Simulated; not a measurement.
# Ta3H: from a guess to a relaxed structure, part 2 of 2

Where does this trial cell of Ta3H go when cell and atoms are let free?

DFT PBE, scalar-relativistic, plane waves, PAW.

## (4) Relaxation on the finer mesh

The end of the coarse run is made exact in the group found at a tolerance of 0.06 Å and reduced to its primitive cell.

Input file input.yaml:

```yaml
crystal:
  lattice:
    - [-1.9986808201, 1.9986808201, 4.0220446421]
    - [1.9986808201, -1.9986808201, 4.0220446421]
    - [1.9986808201, 1.9986808201, -4.0220446421]
  atoms:
    - { symbol: Ta, position: [0.75, 0.25, 0.5] }
    - { symbol: Ta, position: [0.25, 0.75, 0.5] }
    - { symbol: Ta, position: [0.5, 0.5, 0.0] }
    - { symbol: H, position: [0.0, 0.0, 0.0] }
basis:
  ecutwfc: 420
kpoints:
  mp_grid: { grid: [16, 16, 16] }
hamiltonian:
  xc: pbe
scf:
  occupations: { method: gaussian, width: 0.1 }
output:
  forces: true
  stress: true
  eigenvalues: true
relax:
  adjacent_minimum: "off"
  f_tol: 0.01
  max_steps: 80
  cell: { stress_tol: 0.05 }
```

Command:

```
$ dft run input.yaml --threads 1 --pin off --max-ram 2560MiB --backend cpu --events-out ev --progress --plain --runs-dir out
```

Output:

```text
Warning: RAYON_NUM_THREADS=1 ignored (pool sized by the plan → 1); use --threads N
Engine: dft, aarch64-unknown-linux-gnu
Pseudopotentials: kind: paw
Pseudopotential: Ta, paw, valence charge 13, recommended cutoff 420 eV (normal), Ta.paw
Pseudopotential: H, paw, valence charge 1, recommended cutoff 420 eV (normal), H.paw
Functional definition: PBE
  parameter kappa = 0.804
  parameter beta = 0.06672455060314922
  exchange = pbe_x(kappa = kappa, mu = beta*pi^2/3)
  correlation = pbe_c(beta = beta)
Crystal: 4 atoms, lattice volume = 64.268 Å³
Basis set: ecut = 420 eV, 1249 PW (Γ), exchange–correlation on 72×72×72 points (8 copies of the dense FFT grid, shifted against one another)
Bands: 24, of which v1, the nominal top of the filled ones, is band 20 counted from 1 (19 counted from 0)
Symmetry: 16 space group operations
Space group: I4/mmm (ITA 139), of the structure as read, at distance tolerance 4.0e-5 Å
k-points: 349 of 4096
Non-local potential: Ta, projectors of the file, l = 0: 3, l = 1: 2, l = 2: 2, l = 3: 1
Non-local potential: H, projectors of the file, l = 0: 2, l = 1: 1
PAW form: soft (Blöchl's): semilocal exchange-correlation on the pseudo side does not see the compensation charge
PAW one-centre angular grid: Ta, 590 points (default); XC on 64 Gauss nodes
PAW one-centre angular grid: H, 110 points (default); XC on 64 Gauss nodes
Initial density: superposition of atomic densities (neutral atoms: chi_scale 0, normalization atom), corrected by the library's trained network
Initial wavefunctions: pseudopotential atomic-orbital guess
Functional: x = pbe(κ = 0.804, μ = 0.2195149727645171), c = pbe(β = 0.06672455060314922)
SCF iter   1: F=—  HF=-29808.887399 eV  |F-HF|=—  |Δ(HF+E_count)|=         —  Δρ=5.06e-3  dr2=1.63e-2  ethr=1.77e-3  ⟨swp⟩=4.0  Hψ=36019  notcnv=0
preconditioner: auto → Kerker (q_TF=auto, 2.521 Å⁻¹)  [metal: Δε(μ)=0.007 eV  Ē_g=3.802 eV  σ=0.100 eV  W_gap=0.04  n_scr=14 (ndim 8)  ℏωp=18.5 eV  f_vac=0.000  D(μ)=4.15/eV (n_scr^D=36)]
SCF iter   2: F=—  HF=-29808.885317 eV  |F-HF|=—  |Δ(HF+E_count)|=   2.08e-3  Δρ=2.90e-3  dr2=5.30e-3  ethr=4.06e-5  ⟨swp⟩=1.0  Hψ=11169  notcnv=0
SCF iter   3: F=—  HF=-29808.884358 eV  |F-HF|=—  |Δ(HF+E_count)|=   9.59e-4  Δρ=3.47e-4  dr2=5.77e-5  ethr=1.33e-5  ⟨swp⟩=2.0  Hψ=10927  notcnv=0
SCF iter   4: F=—  HF=-29808.884364 eV  |F-HF|=—  |Δ(HF+E_count)|=   6.23e-6  Δρ=8.55e-5  dr2=3.22e-6  ethr=1.44e-7  ⟨swp⟩=2.3  Hψ=12243  notcnv=0
iter 5 did not close the SCF: its close was put off for the readings that it lacked (scf_convergence_deferred on its scf_iter line)
SCF iter   5: F=-29808.884365 eV  HF=-29808.884365 eV  |F-HF|=1.96e-10  |Δ(HF+E_count)|=   5.70e-7  Δρ=1.16e-5  dr2=7.58e-8  ethr=8.05e-9  ⟨swp⟩=2.1  Hψ=10207  notcnv=0
SCF iter   6: F=-29808.884365 eV  HF=-29808.884365 eV  |F-HF|=1.60e-10  |Δ(HF+E_count)|=   8.29e-9  Δρ=2.46e-6  dr2=3.26e-9  ethr=1.90e-10  ⟨swp⟩=2.9  Hψ=28797  notcnv=0
SCF 1 converged in 6 iterations: F = -29808.884365 eV  dr2 = 3.26e-9
relax step   1: F+E_penalty+E_count = -29808.88436491 eV  Δ(F+E_penalty+E_count) = +0.000e0 eV  max|allowed force component| = 2.602e-18 eV/Å  Δτ_max = 0.0000 Å  P = +0.488 GPa  Ω = 64.268 Å³  (6 SCF iters, dr2 threshold 1.00e-7 eV, accepted)
Crystal: 4 atoms, lattice volume = 64.937 Å³
Basis set: ecut = 420 eV, 1273 PW (Γ), exchange–correlation on 72×72×72 points (8 copies of the dense FFT grid, shifted against one another)
Initial density: handed on by an earlier stage of this run
Initial wavefunctions: those handed on with the density
iter 1 solved again at ethr=1.46e-6 eV; its pass at ethr=3.10e-3 eV (dr2=5.85e-4 eV) is discarded
SCF iter   1: F=—  HF=-29808.883022 eV  |F-HF|=—  |Δ(HF+E_count)|=         —  Δρ=5.80e-4  dr2=5.46e-4  ethr=1.46e-6  ⟨swp⟩=2.0  Hψ=44799  notcnv=0
preconditioner: auto → Kerker (q_TF=auto, 2.517 Å⁻¹)  [metal: Δε(μ)=0.003 eV  Ē_g=3.770 eV  σ=0.100 eV  W_gap=0.02  n_scr=14 (ndim 8)  ℏωp=18.4 eV  f_vac=0.000  D(μ)=4.26/eV (n_scr^D=36)]
SCF iter   2: F=—  HF=-29808.882945 eV  |F-HF|=—  |Δ(HF+E_count)|=   7.63e-5  Δρ=3.41e-4  dr2=2.01e-4  ethr=1.37e-6  ⟨swp⟩=1.4  Hψ=8531  notcnv=0
SCF iter   3: F=—  HF=-29808.882887 eV  |F-HF|=—  |Δ(HF+E_count)|=   5.83e-5  Δρ=6.84e-5  dr2=4.22e-6  ethr=5.03e-7  ⟨swp⟩=2.0  Hψ=10996  notcnv=0
iter 4 did not close the SCF: its close was put off for the readings that it lacked (scf_convergence_deferred on its scf_iter line)
SCF iter   4: F=-29808.882886 eV  HF=-29808.882886 eV  |F-HF|=1.10e-7  |Δ(HF+E_count)|=   5.43e-7  Δρ=1.79e-5  dr2=2.21e-7  ethr=1.06e-8  ⟨swp⟩=2.0  Hψ=11108  notcnv=0
iter 5 did not close the SCF: its close was put off for the readings that it lacked (scf_convergence_deferred on its scf_iter line)
SCF iter   5: F=-29808.882886 eV  HF=-29808.882886 eV  |F-HF|=9.50e-10  |Δ(HF+E_count)|=   1.69e-8  Δρ=2.25e-6  dr2=1.99e-9  ethr=5.52e-10  ⟨swp⟩=2.0  Hψ=11070  notcnv=0
SCF iter   6: F=-29808.882886 eV  HF=-29808.882886 eV  |F-HF|=3.64e-12  |Δ(HF+E_count)|=   1.05e-9  Δρ=3.29e-7  dr2=7.00e-11  ethr=4.98e-12  ⟨swp⟩=1.0  Hψ=21181  notcnv=0
the search or the solves at the SCF's close seem to have found levels that the self-consistency loop had missed (the run counts 1). By its estimate they hold under 1e-12 electrons; where the run keeps them, the occupations were computed again with them
SCF 2 converged in 6 iterations: F = -29808.882886 eV  dr2 = 7.00e-11
relax step   2: F+E_penalty+E_count = -29808.88288646 eV  Δ(F+E_penalty+E_count) = +1.478e-3 eV  max|allowed force component| = 1.388e-17 eV/Å  Δτ_max = 0.0000 Å  P = -1.064 GPa  Ω = 64.937 Å³  energy of the carried Pulay correction = -2.701e-4 eV  (6 SCF iters, dr2 threshold 4.00e-7 eV, rejected (line search))
Crystal: 4 atoms, lattice volume = 64.479 Å³
Basis set: ecut = 420 eV, 1265 PW (Γ), exchange–correlation on 72×72×72 points (8 copies of the dense FFT grid, shifted against one another)
iter 1 solved again at ethr=6.34e-7 eV; its pass at ethr=3.10e-3 eV (dr2=2.54e-4 eV) is discarded
SCF iter   1: F=—  HF=-29808.884674 eV  |F-HF|=—  |Δ(HF+E_count)|=         —  Δρ=3.91e-4  dr2=2.42e-4  ethr=6.34e-7  ⟨swp⟩=2.0  Hψ=44822  notcnv=0
preconditioner: auto → Kerker (q_TF=auto, 2.520 Å⁻¹)  [metal: Δε(μ)=0.002 eV  Ē_g=3.794 eV  σ=0.100 eV  W_gap=0.01  n_scr=14 (ndim 8)  ℏωp=18.5 eV  f_vac=0.000  D(μ)=4.22/eV (n_scr^D=36)]
SCF iter   2: F=—  HF=-29808.884638 eV  |F-HF|=—  |Δ(HF+E_count)|=   3.60e-5  Δρ=2.33e-4  dr2=9.23e-5  ethr=6.04e-7  ⟨swp⟩=1.5  Hψ=8549  notcnv=0
SCF iter   3: F=—  HF=-29808.884610 eV  |F-HF|=—  |Δ(HF+E_count)|=   2.75e-5  Δρ=4.64e-5  dr2=1.60e-6  ethr=2.31e-7  ⟨swp⟩=2.0  Hψ=11008  notcnv=0
SCF iter   4: F=—  HF=-29808.884611 eV  |F-HF|=—  |Δ(HF+E_count)|=   6.13e-7  Δρ=1.06e-5  dr2=8.98e-8  ethr=4.01e-9  ⟨swp⟩=2.0  Hψ=11161  notcnv=0
SCF iter   5: F=—  HF=-29808.884611 eV  |F-HF|=—  |Δ(HF+E_count)|=   1.25e-8  Δρ=1.41e-6  dr2=8.38e-10  ethr=2.24e-10  ⟨swp⟩=2.0  Hψ=11137  notcnv=0
SCF iter   6: F=-29808.884611 eV  HF=-29808.884611 eV  |F-HF|=0.00e0  |Δ(HF+E_count)|=  3.97e-10  Δρ=2.37e-7  dr2=3.00e-11  ethr=1.00e-12  ⟨swp⟩=5.0  Hψ=32838  notcnv=0
SCF 3 converged in 6 iterations: F = -29808.884611 eV  dr2 = 3.00e-11
relax step   3: F+E_penalty+E_count = -29808.88461077 eV  Δ(F+E_penalty+E_count) = -2.459e-4 eV  max|allowed force component| = 1.041e-17 eV/Å  Δτ_max = 0.0000 Å  P = -0.009 GPa  Ω = 64.479 Å³  energy of the carried Pulay correction = -8.547e-5 eV  (6 SCF iters, accepted)
iter 1 solved again at ethr=1.39e-8 eV; its pass at ethr=3.10e-3 eV (dr2=5.56e-6 eV) is discarded
SCF iter   1: F=—  HF=-29808.884619 eV  |F-HF|=—  |Δ(HF+E_count)|=         —  Δρ=6.14e-5  dr2=5.44e-6  ethr=1.39e-8  ⟨swp⟩=2.0  Hψ=44800  notcnv=0
preconditioner: auto → Kerker (q_TF=auto, 2.520 Å⁻¹)  [metal: Δε(μ)=0.002 eV  Ē_g=3.794 eV  σ=0.100 eV  W_gap=0.01  n_scr=14 (ndim 8)  ℏωp=18.5 eV  f_vac=0.000  D(μ)=4.21/eV (n_scr^D=36)]
SCF iter   2: F=—  HF=-29808.884617 eV  |F-HF|=—  |Δ(HF+E_count)|=   1.58e-6  Δρ=2.82e-5  dr2=9.78e-7  ethr=1.36e-8  ⟨swp⟩=1.4  Hψ=8669  notcnv=0
SCF iter   3: F=—  HF=-29808.884617 eV  |F-HF|=—  |Δ(HF+E_count)|=   1.49e-7  Δρ=5.92e-6  dr2=3.78e-8  ethr=2.44e-9  ⟨swp⟩=1.8  Hψ=9070  notcnv=0
iter 4 did not close the SCF: its close was put off for the readings that it lacked (scf_convergence_deferred on its scf_iter line)
SCF iter   4: F=-29808.884617 eV  HF=-29808.884617 eV  |F-HF|=6.51e-10  |Δ(HF+E_count)|=   5.28e-9  Δρ=1.18e-6  dr2=1.09e-9  ethr=9.45e-11  ⟨swp⟩=2.0  Hψ=10302  notcnv=0
iter 5 did not close the SCF: its close was put off for the readings that it lacked (scf_convergence_deferred on its scf_iter line)
SCF iter   5: F=-29808.884617 eV  HF=-29808.884617 eV  |F-HF|=2.18e-11  |Δ(HF+E_count)|=  7.28e-11  Δρ=1.90e-7  dr2=2.18e-11  ethr=2.73e-12  ⟨swp⟩=2.1  Hψ=11071  notcnv=0
SCF iter   6: F=-29808.884617 eV  HF=-29808.884617 eV  |F-HF|=3.64e-12  |Δ(HF+E_count)|=  7.28e-12  Δρ=3.40e-8  dr2=9.19e-13  ethr=1.00e-12  ⟨swp⟩=1.9  Hψ=20138  notcnv=0
SCF 4 converged in 6 iterations: F = -29808.884617 eV  dr2 = 9.19e-13
relax step   4: F+E_penalty+E_count = -29808.88461699 eV  Δ(F+E_penalty+E_count) = -6.221e-6 eV  max|allowed force component| = 1.561e-17 eV/Å  Δτ_max = 0.0000 Å  P = -0.008 GPa  Ω = 64.479 Å³  energy of the carried Pulay correction = -8.538e-5 eV  (6 SCF iters, dr2 threshold 6.27e-9 eV, accepted)
Initial wavefunctions: pseudopotential atomic-orbital guess (no wavefunctions were taken with the density)
iter 1 solved again at ethr=8.50e-9 eV; its pass at ethr=3.10e-3 eV (dr2=3.40e-6 eV) is discarded
SCF iter   1: F=—  HF=-29808.884650 eV  |F-HF|=—  |Δ(HF+E_count)|=         —  Δρ=1.75e-4  dr2=4.06e-7  ethr=8.50e-9  ⟨swp⟩=3.4  Hψ=62234  notcnv=0
preconditioner: auto → Kerker (q_TF=auto, 2.520 Å⁻¹)  [metal: Δε(μ)=0.003 eV  Ē_g=3.794 eV  σ=0.100 eV  W_gap=0.01  n_scr=14 (ndim 8)  ℏωp=18.5 eV  f_vac=0.000  D(μ)=4.21/eV (n_scr^D=36)]
SCF iter   2: F=—  HF=-29808.884692 eV  |F-HF|=—  |Δ(HF+E_count)|=   4.12e-5  Δρ=8.86e-5  dr2=1.05e-7  ethr=1.02e-9  ⟨swp⟩=1.0  Hψ=8376  notcnv=0
iter 3 did not close the SCF: its close was put off for the readings that it lacked (scf_convergence_deferred on its scf_iter line)
SCF iter   3: F=-29808.884706 eV  HF=-29808.884706 eV  |F-HF|=1.09e-11  |Δ(HF+E_count)|=   1.46e-5  Δρ=2.27e-7  dr2=2.07e-11  ethr=2.61e-10  ⟨swp⟩=1.0  Hψ=8376  notcnv=0
iter 4 did not close the SCF: its close was put off for the readings that it lacked (scf_convergence_deferred on its scf_iter line)
SCF iter   4: F=-29808.884706 eV  HF=-29808.884706 eV  |F-HF|=3.64e-12  |Δ(HF+E_count)|=  7.64e-11  Δρ=8.02e-8  dr2=2.62e-12  ethr=1.00e-12  ⟨swp⟩=2.0  Hψ=10499  notcnv=0
iter 5 did not close the SCF: its close was put off for the readings that it lacked (scf_convergence_deferred on its scf_iter line)
SCF iter   5: F=-29808.884706 eV  HF=-29808.884706 eV  |F-HF|=2.18e-11  |Δ(HF+E_count)|=  7.28e-12  Δρ=1.89e-8  dr2=1.74e-13  ethr=1.00e-12  ⟨swp⟩=1.0  Hψ=8376  notcnv=0
iter 6 did not close the SCF: its close was put off for the readings that it lacked (scf_convergence_deferred on its scf_iter line)
SCF iter   6: F=-29808.884706 eV  HF=-29808.884706 eV  |F-HF|=0.00e0  |Δ(HF+E_count)|=    0.00e0  Δρ=5.47e-9  dr2=1.91e-14  ethr=1.00e-12  ⟨swp⟩=1.0  Hψ=8376  notcnv=0
SCF iter   7: F=-29808.884706 eV  HF=-29808.884706 eV  |F-HF|=3.64e-12  |Δ(HF+E_count)|=    0.00e0  Δρ=1.20e-9  dr2=1.25e-15  ethr=1.00e-12  ⟨swp⟩=1.8  Hψ=19029  notcnv=0
SCF 5 converged in 7 iterations: F = -29808.884706 eV  dr2 = 1.25e-15
relax step   5: F+E_penalty+E_count = -29808.88470608 eV  Δ(F+E_penalty+E_count) = -8.909e-5 eV  max|allowed force component| = 1.301e-17 eV/Å  Δτ_max = 0.0000 Å  P = -0.007 GPa  Ω = 64.479 Å³  stress off target by 4.01e-2 GPa  SCF on the basis re-selected at this cell (its energy is not comparable with the rows above)  (7 SCF iters)
basis re-selected at this cell: Δ(F+E_penalty+E_count) = -8.909e-5 eV, ΔP = +0.002 GPa vs the last step (what re-selecting the basis moved, of the pressure what is left beyond the Pulay correction that the steps carried, after the strain that the cell walked since its last selection, with what the two solves' SCF thresholds leave and, on support functions, any second-order correction that the steps lacked; it is no measure of the basis error at this ecutwfc). This SCF's stress stands 4.01e-2 GPa from its target on what of the cell is left free (relax.cell.stress_tol is 5.00e-2 GPa) and its largest allowed force component is 1.30e-17 eV/Å (relax.f_tol is 1.00e-2 eV/Å): within both
SCF converged after 7 iterations
Free energy (F): -29808.884706 eV
Harris-Foulkes:  -29808.884706 eV  (|F-HF|=3.64e-12)
Internal energy: -29808.863644 eV  (E = F + TS)
E sigma→0 (E₀):  -29808.874175 eV
Entropy (-TS):   -0.021062 eV (-5.265 meV/atom)
Fermi energy:    15.867548 eV
--- Per-component energies (eV) ---
  E_band       = -424.844568
  E_kinetic    = 1106.933920
  E_local      = -2128.041241  (includes V_loc(G=0)·N_el)
  E_nonlocal   = 47.702576
  E_hartree    = 753.740065
  E_xc         = -661.338978
  E_vxc        = -619.873118  (∫ρ·V_xc dr)
  E_paw        = -25190.303679  (= ΣΔE_a)
  E_vpaw       = -339.046351  (= ΣTr[D̂ρ^β])
  E_aug_tail   = -0.000484  (compensation charges beyond the density's cutoff)
  E_ewald      = -3737.555823
  E_smearing   = -0.021062  (= −TS)
  E_closure    = -0.000000  (closes the sum)
  Σ components = -29808.884706   (vs F -29808.884706, Δ=0.00e0)
--- Forces (eV/Å), atoms counted from 1 ---
  atom   1  Ta    -0.00000000     0.00000000     0.00000000
  atom   2  Ta     0.00000000     0.00000000     0.00000000
  atom   3  Ta    -0.00000000     0.00000000    -0.00000000
  atom   4  H     -0.00000000     0.00000000    -0.00000000
  max |Σ_I F_I| component: 4.51e-17 eV/Å
--- Stress (GPa, compression-positive) ---
        0.009827       0.000000       0.000000
        0.000000       0.009827       0.000000
       -0.000000       0.000000      -0.040137
  P = ⅓ Tr σ = -0.0068 GPa (-0.068 kbar)
--- Band table (eV; the first three rows and the last of 349) ---
  k-point 0: bands = ["-51.7772", "-51.6386", "-51.4871", "-18.7635", "-18.6135", "-18.6135", "-18.2376", "-18.2376", "-18.2300", "-17.7359", "-17.7359", "-17.6107", "7.4987", "11.6305", "12.6034", "13.0374", "14.6055", "14.6055", "15.1721", "15.4931", "15.4931", "16.5796", "18.5453", "18.6143"]
  k-point 1: bands = ["-51.7744", "-51.6408", "-51.4877", "-18.7696", "-18.6060", "-18.5828", "-18.3175", "-18.2425", "-18.1535", "-17.7682", "-17.7332", "-17.6132", "7.6042", "11.7122", "12.6965", "13.1054", "14.3168", "14.6870", "15.2084", "15.3865", "15.4882", "16.8277", "18.5474", "18.6304"]
  k-point 2: bands = ["-51.7662", "-51.6470", "-51.4896", "-18.7883", "-18.5819", "-18.4944", "-18.4016", "-18.2596", "-18.0784", "-17.8558", "-17.7261", "-17.6210", "7.9118", "11.9115", "12.9712", "13.2617", "13.8120", "14.9256", "15.0705", "15.3168", "15.4748", "17.2831", "17.8989", "18.5490"]
  k-point 348: bands = ["-51.7539", "-51.6390", "-51.5111", "-18.7754", "-18.7754", "-18.4318", "-18.2058", "-17.9945", "-17.9616", "-17.9616", "-17.8393", "-17.8393", "9.8739", "10.3825", "11.4418", "12.9139", "13.2067", "13.2067", "13.5598", "16.7863", "17.3349", "18.3057", "18.7086", "18.7086"]
--- Relaxed structure (4 steps of the walk, 3 accepted, 1 SCFs on fresh bases) ---
  F+E_penalty+E_count = -29808.88470608 eV   max|allowed force component| = 1.301e-17 eV/Å   (the final SCF, on the basis selected at the relaxed cell)
  cell:  # Å, volume = 64.4788 Å³
    - [-2.001702411551035, 2.001702411551035, 4.02307582157999]
    - [2.001702411551035, -2.001702411551035, 4.02307582157999]
    - [2.001702411551035, 2.001702411551035, -4.02307582157999]
  atoms:
    - { symbol: Ta, position: [0.75, 0.24999999999999997, 0.49999999999999994] }
    - { symbol: Ta, position: [0.24999999999999997, 0.75, 0.49999999999999994] }
    - { symbol: Ta, position: [0.5, 0.5, -1.3644734399218681e-36] }
    - { symbol: H, position: [-5.034436485228961e-36, 8.469145489170214e-37, -4.1875219363119396e-36] }
```

Wall time 2.2 min (1 thread of Arm Neoverse V1, shared host); peak memory 0.67 GiB.

Step by step:

```
step  energy from step 1 (eV/cell)  largest force component (eV/Å)  pressure (GPa)  volume (Å³)
   1                        0.0000                          0.0000            0.49        64.27
   2                        0.0015                          0.0000           -1.06        64.94
   3                       -0.0002                          0.0000           -0.01        64.48
   4                       -0.0003                          0.0000           -0.01        64.48
   5                       -0.0003                          0.0000           -0.01        64.48
```

Step 1 is the start. Step 5 repeats the geometry before it on a plane-wave basis chosen anew for that cell, so its energy need not be comparable with the rows above. Step 2 was tried and not accepted.

Lengths and angles in the start's conventional setting:

|  | before | after | change |
| --- | --- | --- | --- |
| a (Å) | 3.997 | 4.003 | +0.2 % |
| b (Å) | 3.997 | 4.003 | +0.2 % |
| c (Å) | 8.044 | 8.046 | 0.0 % |
| volume (Å³/atom) | 16.07 | 16.12 | +0.3 % |
| shortest distance (Å) | 2.827 | 2.831 | +0.2 % |
| space group (0.01 Å) | I4/mmm | I4/mmm | same |

Forces and stress were held to the start's 16 operations: a distortion of lower symmetry was not tested.

## (5) What came out

What follows sums up all 2 parts. Changes of volume or cell count from the first structure of part 1.

| quantity | value |
| --- | --- |
| symmetry at the end (tolerance 0.05 Å) | space group I4/mmm (No. 139) |
| conventional cell | a = 4.003 Å, b = 4.003 Å, c = 8.046 Å, α = 90.00°, β = 90.00°, γ = 90.00° |
| volume | 16.12 Å³/atom |
| energy over the elements (uncorrected; H, N, O, F and Cl as molecules) | +0.94 eV/atom |
| gap on the mesh | none (metal) |

What this shows: The space group I4/mmm (No. 139) is kept, and the volume per atom grows by 8.8 % from the first guess. With a positive formation energy it can't be a ground state. No finished test with a distortion of lower symmetry is shown, so the end may be a saddle point. The runs treat Ta without spin-orbit coupling.
